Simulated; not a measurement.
# AlNi3: one candidate structure

Where does AlNi3 go from the start given, structure listed in a database for this formula (Fm-3m, No. 225)?

Method: DFT PBE, scalar-relativistic, plane waves, PAW.

### 1 The system as given

The structure is cubic, space group Fm-3m (No. 225). The conventional cell has a = 5.604 Å, b = 5.604 Å, c = 5.604 Å, α = 90.00°, β = 90.00°, γ = 90.00°. Al (site symmetry m-3m) is surrounded by 8 Ni at 2.43 Å. Ni (site symmetry -43m) is surrounded by 4 Al at 2.43 Å and 4 Ni at 2.43 Å. Ni (site symmetry m-3m) has 8 Ni at 2.43 Å as nearest neighbours.

As a file:

```cif
data_structure
_symmetry_space_group_name_H-M 'P 1'
_symmetry_Int_Tables_number 1
_cell_length_a 3.9625
_cell_length_b 3.9625
_cell_length_c 3.9625
_cell_angle_alpha 60.000
_cell_angle_beta 60.000
_cell_angle_gamma 60.000
_cell_volume 43.99
loop_
_atom_site_label
_atom_site_type_symbol
_atom_site_fract_x
_atom_site_fract_y
_atom_site_fract_z
_atom_site_occupancy
Al1 Al 0.50000 0.50000 0.50000 1
Ni1 Ni 0.25000 0.25000 0.25000 1
Ni2 Ni 0.00000 0.00000 0.00000 1
Ni3 Ni 0.75000 0.75000 0.75000 1
```

### 2 A first look at the start

File input.yaml:

```yaml
crystal:
  lattice:
    - [0.0, 2.8018887551, 2.8018887551]
    - [2.8018887551, 0.0, 2.8018887551]
    - [2.8018887551, 2.8018887551, 0.0]
  atoms:
    - { symbol: Al, position: [0.5, 0.5, 0.5] }
    - { symbol: Ni, position: [0.25, 0.25, 0.25], spin: 2.0 }
    - { symbol: Ni, position: [0.0, 0.0, 0.0], spin: 2.0 }
    - { symbol: Ni, position: [0.75, 0.75, 0.75], spin: 2.0 }
basis:
  ecutwfc: 420
kpoints:
  mp_grid: { grid: [6, 6, 6] }
hamiltonian:
  xc: pbe
scf:
  occupations: { method: gaussian, width: 0.1 }
  lower_state_search: "off"
output:
  forces: true
  stress: true
  eigenvalues: true
  populations: true
magnetization:
  spin_polarized: true
```

On the command line:

```console
$ dft run input.yaml --threads 1 --pin off --max-ram 2560MiB --backend cpu --events-out ev --progress --plain --runs-dir out
```

Output, cut to the lines that bear on the results:

```text
[...]
SCF converged after 18 iterations
Magnetization: 0.0000 μB (28.5000 up, 28.5000 down)
Absolute magnetization: 0.0000 μB (∫|ρ↑−ρ↓|, with the PAW one-centre terms)
Spin contamination: 0.0000 ħ² per cell (⟨S²⟩ above its minimum at these occupations)
Per-site moments (μB) at R_I (Å): [(5.849636234926638e-8, 1.000934071704004), (-2.577479638337276e-6, 1.0009340717040043), (8.814341699287448e-6, 1.0009340717040043), (-2.577479637819489e-6, 1.000934071704004)]
Free energy (F): -18058.147201 eV
[...]
E sigma→0 (E₀):  -18058.138474 eV
Entropy (-TS):   -0.017453 eV (-4.363 meV/atom)
Fermi energy:    16.406998 eV
[...]
--- Forces (eV/Å), atoms counted from 1 ---
  atom   1  Al    -0.00000000     0.00000000     0.00000000
  atom   2  Ni    -0.00000000    -0.00000000     0.00000000
  atom   3  Ni    -0.00000000     0.00000000     0.00000000
  atom   4  Ni    -0.00000000     0.00000000     0.00000000
[...]
--- Stress (GPa, compression-positive) ---
        7.077934      -0.000000      -0.000000
       -0.000000       7.077934      -0.000000
       -0.000000       0.000000       7.077934
  P = ⅓ Tr σ = 7.0779 GPa (70.779 kbar)
--- Band table (eV; the first three rows and the last of 32) ---
[...]
--- Löwdin populations: 4 sites ---
  site symbol       q [e]    m [muB]
     0     Al      3.6856    -0.0000
     1     Ni     17.5860    -0.0000
     2     Ni     17.6111     0.0000
     3     Ni     17.5860    -0.0000
  spilling = 0.009319 (of n_electrons = 57.000000)
```

Run time: 14 s. Hardware: 1 thread of an x86-64 CPU, shared host; peak memory 0.35 GiB.

By site:

```
atom  Löwdin electrons
 Al1              3.69
 Ni2             17.59
 Ni3             17.61
 Ni4             17.59
```

The Löwdin counts miss 0.53 of the 57 electrons, which the atomic orbitals do not span, so they are no charges.

Read-out: pressure 7.1 GPa, largest force 0.00 eV/Å, gap on this mesh none (metal). With stress or forces this large, a rough relaxation on a coarse mesh goes ahead of the careful one.

### 3 Coarse relaxation

File input.yaml:

```yaml
crystal:
  lattice:
    - [0.0, 2.8018887551, 2.8018887551]
    - [2.8018887551, 0.0, 2.8018887551]
    - [2.8018887551, 2.8018887551, 0.0]
  atoms:
    - { symbol: Al, position: [0.5, 0.5, 0.5] }
    - { symbol: Ni, position: [0.25, 0.25, 0.25] }
    - { symbol: Ni, position: [0.0, 0.0, 0.0] }
    - { symbol: Ni, position: [0.75, 0.75, 0.75] }
basis:
  ecutwfc: 420
kpoints:
  mp_grid: { grid: [6, 6, 6] }
hamiltonian:
  xc: pbe
scf:
  occupations: { method: gaussian, width: 0.1 }
  lower_state_search: "off"
output:
  forces: true
  stress: true
  eigenvalues: true
relax:
  adjacent_minimum: "off"
  f_tol: 0.04
  max_steps: 70
  cell: { stress_tol: 0.4 }
```

On the command line:

```console
$ dft run input.yaml --threads 1 --pin off --max-ram 2560MiB --backend cpu --events-out ev --progress --plain --runs-dir out
```

Output:

```text
Warning: RAYON_NUM_THREADS=1 ignored (pool sized by the plan → 1); use --threads N
Engine: dft, x86_64-unknown-linux-gnu
Pseudopotentials: kind: paw
Pseudopotential: Al, paw, valence charge 3, recommended cutoff 420 eV (normal), Al.paw
Pseudopotential: Ni, paw, valence charge 18, recommended cutoff 420 eV (normal), Ni.paw
Functional definition: PBE
  parameter kappa = 0.804
  parameter beta = 0.06672455060314922
  exchange = pbe_x(kappa = kappa, mu = beta*pi^2/3)
  correlation = pbe_c(beta = beta)
Crystal: 4 atoms, lattice volume = 43.993 Å³
Basis set: ecut = 420 eV, 869 PW (Γ), exchange–correlation on 54×54×54 points (8 copies of the dense FFT grid, shifted against one another)
Bands: 35, of which v1, the nominal top of the filled ones, is band 29 counted from 1 (28 counted from 0)
Symmetry: 48 space group operations
Space group: Fm-3m (ITA 225), of the structure as read, at distance tolerance 3.5e-5 Å
k-points: 16 of 216
Non-local potential: Al, projectors of the file, l = 0: 2, l = 1: 2, l = 2: 1
Non-local potential: Ni, projectors of the file, l = 0: 3, l = 1: 2, l = 2: 3, l = 3: 1
PAW form: soft (Blöchl's): semilocal exchange-correlation on the pseudo side does not see the compensation charge
PAW one-centre angular grid: Al, 110 points (default); XC on 64 Gauss nodes
PAW one-centre angular grid: Ni, 590 points (default); XC on 64 Gauss nodes
Initial density: superposition of atomic densities (neutral atoms: chi_scale 0, normalization atom), corrected by the library's trained network
Initial wavefunctions: pseudopotential atomic-orbital guess
Functional: x = pbe(κ = 0.804, μ = 0.2195149727645171), c = pbe(β = 0.06672455060314922)
SCF iter   1: F=—  HF=-18058.152964 eV  |F-HF|=—  |Δ(HF+E_count)|=         —  Δρ=1.77e-2  dr2=1.15e-1  ethr=1.77e-3  ⟨swp⟩=5.4  Hψ=1889  notcnv=0
preconditioner: auto → Kerker (q_TF=auto, 2.849 Å⁻¹)  [metal: Δε(μ)=0.065 eV  Ē_g=7.625 eV  σ=0.100 eV  W_gap=0.34  n_scr=14 (ndim 8)  ℏωp=32.2 eV  f_vac=0.001  D(μ)=2.80/eV (n_scr^D=26)]
SCF iter   2: F=—  HF=-18058.148255 eV  |F-HF|=—  |Δ(HF+E_count)|=   4.71e-3  Δρ=6.33e-3  dr2=1.76e-2  ethr=2.01e-4  ⟨swp⟩=1.4  Hψ=696  notcnv=0
SCF iter   3: F=—  HF=-18058.147252 eV  |F-HF|=—  |Δ(HF+E_count)|=   1.00e-3  Δρ=9.99e-4  dr2=5.47e-4  ethr=3.10e-5  ⟨swp⟩=1.2  Hψ=545  notcnv=0
SCF iter   4: F=—  HF=-18058.147224 eV  |F-HF|=—  |Δ(HF+E_count)|=   2.83e-5  Δρ=3.34e-4  dr2=2.13e-5  ethr=9.60e-7  ⟨swp⟩=2.4  Hψ=914  notcnv=0
SCF iter   5: F=—  HF=-18058.147202 eV  |F-HF|=—  |Δ(HF+E_count)|=   2.23e-5  Δρ=1.07e-4  dr2=4.60e-6  ethr=3.74e-8  ⟨swp⟩=1.5  Hψ=624  notcnv=0
SCF iter   6: F=—  HF=-18058.147201 eV  |F-HF|=—  |Δ(HF+E_count)|=   5.74e-7  Δρ=5.23e-5  dr2=1.22e-6  ethr=8.07e-9  ⟨swp⟩=2.5  Hψ=922  notcnv=0
SCF iter   7: F=-18058.147201 eV  HF=-18058.147201 eV  |F-HF|=6.06e-9  |Δ(HF+E_count)|=   1.51e-7  Δρ=3.86e-6  dr2=6.62e-9  ethr=1.75e-10  ⟨swp⟩=6.4  Hψ=2598  notcnv=0
SCF 1 converged in 7 iterations: F = -18058.147201 eV  dr2 = 6.62e-9
relax step   1: F+E_penalty+E_count = -18058.14720077 eV  Δ(F+E_penalty+E_count) = +0.000e0 eV  max|allowed force component| = 4.163e-17 eV/Å  Δτ_max = 0.0000 Å  P = +7.078 GPa  Ω = 43.993 Å³  (7 SCF iters, dr2 threshold 1.00e-7 eV, accepted)
Crystal: 4 atoms, lattice volume = 44.831 Å³
Basis set: ecut = 420 eV, 893 PW (Γ), exchange–correlation on 54×54×54 points (8 copies of the dense FFT grid, shifted against one another)
Initial density: handed on by an earlier stage of this run
Initial wavefunctions: those handed on with the density
iter 1 solved again at ethr=2.23e-6 eV; its pass at ethr=3.10e-3 eV (dr2=1.27e-3 eV) is discarded
SCF iter   1: F=—  HF=-18058.174104 eV  |F-HF|=—  |Δ(HF+E_count)|=         —  Δρ=2.31e-3  dr2=1.49e-3  ethr=2.23e-6  ⟨swp⟩=1.9  Hψ=2550  notcnv=0
preconditioner: auto → Kerker (q_TF=auto, 2.840 Å⁻¹)  [metal: Δε(μ)=0.050 eV  Ē_g=7.502 eV  σ=0.100 eV  W_gap=0.27  n_scr=14 (ndim 8)  ℏωp=31.9 eV  f_vac=0.001  D(μ)=3.57/eV (n_scr^D=50)]
SCF iter   2: F=—  HF=-18058.173816 eV  |F-HF|=—  |Δ(HF+E_count)|=   2.88e-4  Δρ=7.27e-4  dr2=1.76e-4  ethr=2.23e-6  ⟨swp⟩=1.8  Hψ=635  notcnv=0
SCF iter   3: F=—  HF=-18058.173735 eV  |F-HF|=—  |Δ(HF+E_count)|=   8.15e-5  Δρ=2.05e-4  dr2=2.06e-5  ethr=3.09e-7  ⟨swp⟩=1.3  Hψ=640  notcnv=0
SCF iter   4: F=—  HF=-18058.173730 eV  |F-HF|=—  |Δ(HF+E_count)|=   4.64e-6  Δρ=1.16e-4  dr2=6.86e-6  ethr=3.62e-8  ⟨swp⟩=2.2  Hψ=805  notcnv=0
SCF iter   5: F=—  HF=-18058.173728 eV  |F-HF|=—  |Δ(HF+E_count)|=   2.06e-6  Δρ=2.37e-5  dr2=4.38e-7  ethr=1.20e-8  ⟨swp⟩=1.9  Hψ=608  notcnv=0
SCF iter   6: F=-18058.173728 eV  HF=-18058.173728 eV  |F-HF|=1.91e-8  |Δ(HF+E_count)|=   2.09e-7  Δρ=5.92e-6  dr2=1.72e-8  ethr=7.02e-10  ⟨swp⟩=4.9  Hψ=2115  notcnv=0
SCF 2 converged in 6 iterations: F = -18058.173728 eV  dr2 = 1.72e-8
relax step   2: F+E_penalty+E_count = -18058.17372785 eV  Δ(F+E_penalty+E_count) = -2.653e-2 eV  max|allowed force component| = 1.665e-16 eV/Å  Δτ_max = 0.0000 Å  P = +3.256 GPa  Ω = 44.831 Å³  energy of the carried Pulay correction = -3.392e-4 eV  (6 SCF iters, dr2 threshold 4.00e-7 eV, accepted)
Crystal: 4 atoms, lattice volume = 45.571 Å³
iter 1 solved again at ethr=1.75e-6 eV; its pass at ethr=3.10e-3 eV (dr2=9.95e-4 eV) is discarded
SCF iter   1: F=—  HF=-18058.181546 eV  |F-HF|=—  |Δ(HF+E_count)|=         —  Δρ=2.00e-3  dr2=1.12e-3  ethr=1.75e-6  ⟨swp⟩=1.8  Hψ=2542  notcnv=0
preconditioner: auto → Kerker (q_TF=auto, 2.832 Å⁻¹)  [metal: Δε(μ)=0.045 eV  Ē_g=7.388 eV  σ=0.100 eV  W_gap=0.24  n_scr=14 (ndim 8)  ℏωp=31.6 eV  f_vac=0.000  D(μ)=3.63/eV (n_scr^D=50)]
SCF iter   2: F=—  HF=-18058.181341 eV  |F-HF|=—  |Δ(HF+E_count)|=   2.06e-4  Δρ=6.29e-4  dr2=1.34e-4  ethr=1.75e-6  ⟨swp⟩=1.8  Hψ=624  notcnv=0
SCF iter   3: F=—  HF=-18058.181290 eV  |F-HF|=—  |Δ(HF+E_count)|=   5.12e-5  Δρ=1.78e-4  dr2=1.58e-5  ethr=2.34e-7  ⟨swp⟩=1.6  Hψ=700  notcnv=0
SCF iter   4: F=—  HF=-18058.181286 eV  |F-HF|=—  |Δ(HF+E_count)|=   3.63e-6  Δρ=9.99e-5  dr2=5.33e-6  ethr=2.77e-8  ⟨swp⟩=2.2  Hψ=779  notcnv=0
iter 5 did not close the SCF: its close was put off for the readings that it lacked (scf_convergence_deferred on its scf_iter line)
SCF iter   5: F=-18058.181284 eV  HF=-18058.181284 eV  |F-HF|=3.47e-7  |Δ(HF+E_count)|=   1.58e-6  Δρ=2.17e-5  dr2=3.76e-7  ethr=9.35e-9  ⟨swp⟩=1.9  Hψ=596  notcnv=0
SCF iter   6: F=-18058.181284 eV  HF=-18058.181284 eV  |F-HF|=1.38e-8  |Δ(HF+E_count)|=   1.81e-7  Δρ=4.85e-6  dr2=1.19e-8  ethr=6.60e-10  ⟨swp⟩=3.0  Hψ=2163  notcnv=0
SCF 3 converged in 6 iterations: F = -18058.181284 eV  dr2 = 1.19e-8
relax step   3: F+E_penalty+E_count = -18058.18128423 eV  Δ(F+E_penalty+E_count) = -7.556e-3 eV  max|allowed force component| = 2.290e-16 eV/Å  Δτ_max = 0.0000 Å  P = +0.190 GPa  Ω = 45.571 Å³  energy of the carried Pulay correction = -6.332e-4 eV  (6 SCF iters, dr2 threshold 4.00e-7 eV, accepted)
Initial wavefunctions: pseudopotential atomic-orbital guess (no wavefunctions were taken with the density)
iter 1 solved again at ethr=2.85e-8 eV; its pass at ethr=3.10e-3 eV (dr2=1.62e-5 eV) is discarded
SCF iter   1: F=—  HF=-18058.181525 eV  |F-HF|=—  |Δ(HF+E_count)|=         —  Δρ=5.93e-4  dr2=3.45e-6  ethr=2.85e-8  ⟨swp⟩=3.2  Hψ=3543  notcnv=0
preconditioner: auto → Kerker (q_TF=auto, 2.832 Å⁻¹)  [metal: Δε(μ)=0.046 eV  Ē_g=7.384 eV  σ=0.100 eV  W_gap=0.25  n_scr=14 (ndim 8)  ℏωp=31.6 eV  f_vac=0.000  D(μ)=3.63/eV (n_scr^D=50)]
SCF iter   2: F=—  HF=-18058.181758 eV  |F-HF|=—  |Δ(HF+E_count)|=   2.33e-4  Δρ=3.03e-4  dr2=1.07e-6  ethr=6.05e-9  ⟨swp⟩=1.0  Hψ=560  notcnv=0
SCF iter   3: F=—  HF=-18058.181838 eV  |F-HF|=—  |Δ(HF+E_count)|=   7.97e-5  Δρ=2.01e-5  dr2=3.43e-8  ethr=1.87e-9  ⟨swp⟩=1.0  Hψ=560  notcnv=0
iter 4 did not close the SCF: its close was put off for the readings that it lacked (scf_convergence_deferred on its scf_iter line)
SCF iter   4: F=-18058.181838 eV  HF=-18058.181838 eV  |F-HF|=3.46e-9  |Δ(HF+E_count)|=   2.03e-7  Δρ=3.13e-6  dr2=2.03e-9  ethr=6.02e-11  ⟨swp⟩=2.0  Hψ=947  notcnv=0
iter 5 did not close the SCF: its close was put off for the readings that it lacked (scf_convergence_deferred on its scf_iter line)
SCF iter   5: F=-18058.181838 eV  HF=-18058.181838 eV  |F-HF|=3.49e-10  |Δ(HF+E_count)|=   3.48e-9  Δρ=1.89e-6  dr2=1.12e-9  ethr=3.56e-12  ⟨swp⟩=2.0  Hψ=897  notcnv=0
SCF iter   6: F=-18058.181838 eV  HF=-18058.181838 eV  |F-HF|=7.64e-11  |Δ(HF+E_count)|=  6.22e-10  Δρ=3.18e-7  dr2=7.65e-11  ethr=1.96e-12  ⟨swp⟩=2.4  Hψ=1701  notcnv=0
SCF 4 converged in 6 iterations: F = -18058.181838 eV  dr2 = 7.65e-11
relax step   4: F+E_penalty+E_count = -18058.18183785 eV  Δ(F+E_penalty+E_count) = -5.536e-4 eV  max|allowed force component| = 1.388e-16 eV/Å  Δτ_max = 0.0000 Å  P = +0.189 GPa  Ω = 45.571 Å³  stress off target by 1.89e-1 GPa  SCF on the basis re-selected at this cell (its energy is not comparable with the rows above)  (6 SCF iters)
basis re-selected at this cell: Δ(F+E_penalty+E_count) = -5.536e-4 eV, ΔP = -0.001 GPa vs the last step (what re-selecting the basis moved, of the pressure what is left beyond the Pulay correction that the steps carried, after the strain that the cell walked since its last selection, with what the two solves' SCF thresholds leave and, on support functions, any second-order correction that the steps lacked; it is no measure of the basis error at this ecutwfc). This SCF's stress stands 1.89e-1 GPa from its target on what of the cell is left free (relax.cell.stress_tol is 4.00e-1 GPa) and its largest allowed force component is 1.39e-16 eV/Å (relax.f_tol is 4.00e-2 eV/Å): within both
SCF converged after 6 iterations
Free energy (F): -18058.181838 eV
Harris-Foulkes:  -18058.181838 eV  (|F-HF|=7.64e-11)
Internal energy: -18058.163677 eV  (E = F + TS)
E sigma→0 (E₀):  -18058.172757 eV
Entropy (-TS):   -0.018161 eV (-4.540 meV/atom)
Fermi energy:    15.699952 eV
--- Per-component energies (eV) ---
  E_band       = -936.399754
  E_kinetic    = 877.551442
  E_local      = -12019.847279  (includes V_loc(G=0)·N_el)
  E_nonlocal   = 1923.531841
  E_hartree    = 5117.403770
  E_xc         = -295.677194
  E_vxc        = -359.039532  (∫ρ·V_xc dr)
  E_paw        = -5364.038980  (= ΣΔE_a)
  E_vpaw       = -1593.406069  (= ΣTr[D̂ρ^β])
  E_aug_tail   = 0.001770  (compensation charges beyond the density's cutoff)
  E_ewald      = -8297.089047
  E_smearing   = -0.018161  (= −TS)
  E_closure    = 0.000000  (closes the sum)
  Σ components = -18058.181838   (vs F -18058.181838, Δ=0.00e0)
--- Forces (eV/Å), atoms counted from 1 ---
  atom   1  Al    -0.00000000     0.00000000     0.00000000
  atom   2  Ni    -0.00000000    -0.00000000    -0.00000000
  atom   3  Ni    -0.00000000     0.00000000     0.00000000
  atom   4  Ni     0.00000000     0.00000000     0.00000000
  max |Σ_I F_I| component: 3.70e-17 eV/Å
--- Stress (GPa, compression-positive) ---
        0.188966       0.000000       0.000000
        0.000000       0.188966      -0.000000
       -0.000000      -0.000000       0.188966
  P = ⅓ Tr σ = 0.1890 GPa (1.890 kbar)
--- Band table (eV; the first three rows and the last of 16) ---
  k-point 0: bands = ["-87.2116", "-87.2046", "-86.9896", "-47.6282", "-47.6282", "-47.6282", "-47.6176", "-47.6176", "-47.6176", "-47.3866", "-47.3866", "-47.3866", "5.7463", "12.3136", "12.3136", "12.4087", "12.4087", "12.4087", "13.4793", "13.4793", "13.4793", "14.8889", "14.8889", "14.8889", "15.2224", "15.2224", "15.2541", "15.2541", "21.0704", "21.0704", "21.0704", "21.4670", "21.4670", "21.4670", "22.5239"]
  k-point 1: bands = ["-87.2110", "-87.2050", "-86.9900", "-47.6326", "-47.6294", "-47.6294", "-47.6174", "-47.6174", "-47.6121", "-47.3879", "-47.3857", "-47.3857", "6.1469", "12.1702", "12.2327", "12.2327", "12.6921", "12.6921", "13.3710", "13.4419", "13.4419", "14.5934", "14.6806", "14.6806", "15.2171", "15.2171", "15.2919", "15.2919", "18.3744", "20.3282", "20.3282", "21.5436", "22.0097", "22.0097", "23.5150"]
  k-point 2: bands = ["-87.2093", "-87.2060", "-86.9906", "-47.6317", "-47.6315", "-47.6315", "-47.6171", "-47.6171", "-47.6117", "-47.3898", "-47.3839", "-47.3839", "7.3020", "11.0769", "12.2995", "12.2995", "13.0589", "13.0589", "13.0659", "13.4137", "13.4137", "14.2934", "14.2934", "14.3084", "15.1633", "15.1633", "15.3151", "15.3151", "16.2788", "19.9327", "19.9327", "21.0326", "21.0326", "21.1770", "23.5791"]
  k-point 15: bands = ["-87.2077", "-87.2069", "-86.9913", "-47.6506", "-47.6388", "-47.6321", "-47.6159", "-47.6031", "-47.6020", "-47.3933", "-47.3836", "-47.3794", "9.7797", "10.4890", "11.4384", "11.6406", "13.2313", "13.2379", "13.3798", "13.6282", "13.6616", "13.9275", "14.3672", "14.4793", "15.0052", "15.0888", "15.2836", "15.3150", "15.6007", "15.6604", "15.7402", "21.4556", "21.6392", "25.0285", "25.0635"]
--- Relaxed structure (3 steps of the walk, 3 accepted, 1 SCFs on fresh bases) ---
  F+E_penalty+E_count = -18058.18183785 eV   max|allowed force component| = 1.388e-16 eV/Å   (the final SCF, on the basis selected at the relaxed cell)
  cell:  # Å, volume = 45.5710 Å³
    - [-1.9107645123358462e-34, 2.834998460033543, 2.834998460033543]
    - [2.834998460033543, -2.292917414803016e-34, 2.834998460033543]
    - [2.834998460033543, 2.834998460033543, -2.1655331139806256e-34]
  atoms:
    - { symbol: Al, position: [0.5, 0.5, 0.5] }
    - { symbol: Ni, position: [0.25, 0.25, 0.25] }
    - { symbol: Ni, position: [-1.6790406528481177e-34, 1.4355976584053203e-34, 1.297765963022266e-34] }
    - { symbol: Ni, position: [0.7499999999999999, 0.7499999999999999, 0.7499999999999999] }
```

It took 18 s on 1 thread of an x86-64 CPU, shared host; peak memory 0.35 GiB.

The steps of the relaxation:

```
step  energy from step 1 (eV/cell)  largest force component (eV/Å)  pressure (GPa)  volume (Å³)
   1                        0.0000                          0.0000            7.08        43.99
   2                       -0.0265                          0.0000            3.26        44.83
   3                       -0.0341                          0.0000            0.19        45.57
   4                       -0.0346                          0.0000            0.19        45.57
```

Step 1 is the start. Step 4 repeats the geometry before it on a plane-wave basis chosen anew for that cell, so its energy need not be comparable with the rows above.

Lengths and angles in the start's conventional setting:

|  | before | after | change |
| --- | --- | --- | --- |
| a (Å) | 5.604 | 5.670 | +1.2 % |
| b (Å) | 5.604 | 5.670 | +1.2 % |
| c (Å) | 5.604 | 5.670 | +1.2 % |
| volume (Å³/atom) | 11.00 | 11.39 | +3.6 % |
| shortest distance (Å) | 2.427 | 2.455 | +1.2 % |
| space group (0.01 Å) | Fm-3m | Fm-3m | same |

Forces and stress were held to the start's 48 operations: a distortion of lower symmetry was not tested.

[end of part 1 of 2]
